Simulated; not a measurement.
**RbMgF3: a trial structure relaxed**

Where does RbMgF3 go from the start given, structure listed in a database for this formula (Pm-3m, No. 221)?

Method: DFT r2SCAN, scalar-relativistic, plane waves, PAW.

## Step 1: The starting structure

Symmetry: Pm-3m, No. 221, cubic system. The conventional cell has a = 4.057 Å, b = 4.057 Å, c = 4.057 Å, α = 90.00°, β = 90.00°, γ = 90.00°. Rb (site symmetry m-3m) is surrounded by 12 F at 2.87 Å. Mg (site symmetry m-3m) has 6 F at 2.03 Å in its first shell of neighbours. Around F (site symmetry 4/mmm) lie 2 Mg at 2.03 Å and 4 Rb at 2.87 Å.

Structure file:

```
Rb Mg F
1.0
     4.05693    0.00000    0.00000
     0.00000    4.05693    0.00000
     0.00000    0.00000    4.05693
Rb Mg F
1 1 3
Direct
  0.00000 0.00000 0.00000
  0.50000 0.50000 0.50000
  0.00000 0.50000 0.50000
  0.50000 0.00000 0.50000
  0.50000 0.50000 0.00000
```

## Step 2: Probe: one point at the start

The input, input.yaml:

```yaml
crystal:
  lattice:
    - [4.056934, 0.0, 0.0]
    - [0.0, 4.056934, 0.0]
    - [0.0, 0.0, 4.056934]
  atoms:
    - { symbol: Rb, position: [0.0, 0.0, 0.0] }
    - { symbol: Mg, position: [0.5, 0.5, 0.5] }
    - { symbol: F, position: [0.0, 0.5, 0.5] }
    - { symbol: F, position: [0.5, 0.0, 0.5] }
    - { symbol: F, position: [0.5, 0.5, 0.0] }
basis:
  ecutwfc: 500
kpoints:
  mp_grid: { grid: [4, 4, 4] }
hamiltonian:
  xc: r2scan
scf:
  occupations: { method: gaussian, width: 0.1 }
  lower_state_search: "off"
output:
  forces: true
  stress: true
  eigenvalues: true
```

Started as:

```console
$ dft run input.yaml --threads 1 --pin off --max-ram 2560MiB --backend cpu --events-out ev --progress --plain --runs-dir out
```

The log of the run, shortened:

```text
[...]
SCF converged after 6 iterations
Free energy (F): -7642.676976 eV
[...]
E sigma→0 (E₀):  -7642.676976 eV
Fermi energy:    6.826936 eV
[...]
--- Forces (eV/Å), atoms counted from 1 ---
  atom   1  Rb    -0.00000000    -0.00000000    -0.00000000
  atom   2  Mg     0.00000000     0.00000000     0.00000000
  atom   3  F      0.00000000    -0.00000000    -0.00000000
  atom   4  F      0.00000000    -0.00000000    -0.00000000
  atom   5  F      0.00000000     0.00000000     0.00000000
[...]
--- Stress (GPa, compression-positive) ---
        0.173468       0.000000       0.000000
        0.000000       0.173468       0.000000
        0.000000       0.000000       0.173468
  P = ⅓ Tr σ = 0.1735 GPa (1.735 kbar)
--- Band table (eV; the first three rows and the last of 10) ---
  k-point 0: bands = ["-70.8080", "-35.9213", "-35.9213", "-35.9213", "-20.1219", "-18.2291", "-17.8644", "-17.8644", "-3.6345", "-3.6345", "-3.6345", "0.5780", "0.5780", "0.5780", "2.0647", "2.0647", "2.0647", "2.4976", "2.4976", "2.4976", "10.9930", "13.2396", "13.2396", "16.0718"]
[...]
```

It took 4.2 s on 1 thread of Arm Neoverse V1, shared host; peak memory 0.41 GiB.

The probe gives pressure 0.2 GPa, largest force 0.00 eV/Å, gap on this mesh 8.33 eV. The gap decides the next run's mesh: 6×6×6 points and a smearing of 0.02 eV.

## Step 3: Full relaxation

Changes to input.yaml since step 2:

```diff
@@ -14,3 +14,3 @@
 kpoints:
-  mp_grid: { grid: [4, 4, 4] }
+  mp_grid: { grid: [6, 6, 6] }
 hamiltonian:
@@ -18,4 +18,3 @@
 scf:
-  occupations: { method: gaussian, width: 0.1 }
-  lower_state_search: "off"
+  occupations: { method: gaussian, width: 0.02 }
 output:
@@ -24 +23,6 @@
   eigenvalues: true
+relax:
+  adjacent_minimum: "off"
+  f_tol: 0.01
+  max_steps: 80
+  cell: { stress_tol: 0.05 }
```

Started as:

```console
$ dft run input.yaml --threads 1 --pin off --max-ram 2560MiB --backend cpu --events-out ev --progress --plain --runs-dir out
```

The log of the run, shortened:

```text
Warning: RAYON_NUM_THREADS=1 ignored (pool sized by the plan → 1); use --threads N
[...]
Pseudopotentials: kind: paw
Pseudopotential: Rb, paw, valence charge 9, recommended cutoff 500 eV (meta_gga), Rb.paw
Pseudopotential: Mg, paw, valence charge 10, recommended cutoff 500 eV (meta_gga), Mg.paw
Pseudopotential: F, paw, valence charge 7, recommended cutoff 500 eV (meta_gga), F.paw
Functional definition: r2SCAN
[...]
Crystal: 5 atoms, lattice volume = 66.772 Å³
Basis set: ecut = 500 eV, 1743 PW (Γ), exchange–correlation on 120×120×120 points (64 copies of the dense FFT grid, shifted against one another)
Bands: 25, of which v1, the nominal top of the filled ones, is band 20 counted from 1 (19 counted from 0)
Symmetry: 48 space group operations
Space group: Pm-3m (ITA 221), of the structure as read, at distance tolerance 4.1e-5 Å
k-points: 20 of 216
[...]
  P = ⅓ Tr σ = -0.0022 GPa (-0.022 kbar)
--- Band table (eV; the first three rows and the last of 20) ---
[... band rows left out ...]
[...]
--- Relaxed structure (3 steps of the walk, 3 accepted, 1 SCFs on fresh bases) ---
  F+E_penalty+E_count = -7642.67699232 eV   max|allowed force component| = 6.300e-29 eV/Å   (the final SCF, on the basis selected at the relaxed cell)
  cell:  # Å, volume = 66.9252 Å³
    - [4.060036962685416, -1.364200377274292e-34, 0.0]
    - [-1.5246945393065616e-34, 4.060036962685416, -2.0061770254033706e-36]
    - [-8.024708101613482e-36, -2.0061770254033706e-36, 4.060036962685416]
  atoms:
    - { symbol: Rb, position: [1.7184073406462273e-36, 1.5453303583008797e-38, -1.6535034657107114e-37] }
    - { symbol: Mg, position: [0.49999999999999994, 0.49999999999999994, 0.49999999999999994] }
    - { symbol: F, position: [-3.2142871103090937e-37, 0.49999999999999994, 0.49999999999999994] }
    - { symbol: F, position: [0.49999999999999994, -2.3179955232390963e-38, 0.49999999999999994] }
    - { symbol: F, position: [0.49999999999999994, 0.49999999999999994, 6.644920468064504e-38] }
```

Wall time 21 s (1 thread of Arm Neoverse V1, shared host); peak memory 0.46 GiB.

Relaxation path:

```csv
step,energy from step 1 (eV/cell),largest force component (eV/Å),pressure (GPa),volume (Å³)
1,0.0000,0.0000,0.17,66.77
2,0.0000,0.0000,0.08,66.85
3,0.0000,0.0000,0.00,66.93
4,-0.0001,0.0000,0.00,66.93
```

Step 1 is the start. Step 4 repeats the geometry before it on a plane-wave basis chosen anew for that cell, so its energy need not be comparable with the rows above.

|  | before | after | change |
| --- | --- | --- | --- |
| a (Å) | 4.057 | 4.060 | +0.1 % |
| b (Å) | 4.057 | 4.060 | +0.1 % |
| c (Å) | 4.057 | 4.060 | +0.1 % |
| volume (Å³/atom) | 13.35 | 13.39 | +0.2 % |
| shortest distance (Å) | 2.028 | 2.030 | +0.1 % |
| space group (0.01 Å) | Pm-3m | Pm-3m | same |

Forces and stress were held to the start's 48 operations: a distortion of lower symmetry was not tested.

## Step 4: Results

Formation energies count from the elements, computed with the same settings in runs not shown here.

| quantity | value |
| --- | --- |
| cell | a = 4.060 Å, b = 4.060 Å, c = 4.060 Å, α = 90.00°, β = 90.00°, γ = 90.00° |
| space group | Pm-3m (No. 221) |
| volume | 13.39 Å³/atom |
| gap on the mesh | 8.31 eV |
| formation energy from the elements | -3.542 eV/atom |

The space group stayed Pm-3m, and from the first guess the volume went from 13.35 to 13.39 Å³/atom. With -3.54 eV/atom it lies under the elements, which doesn't yet make it stable against other compounds of them.

These are semilocal Kohn-Sham gaps, which aren't the measured quantity. Such gaps usually fall short of the measured ones.
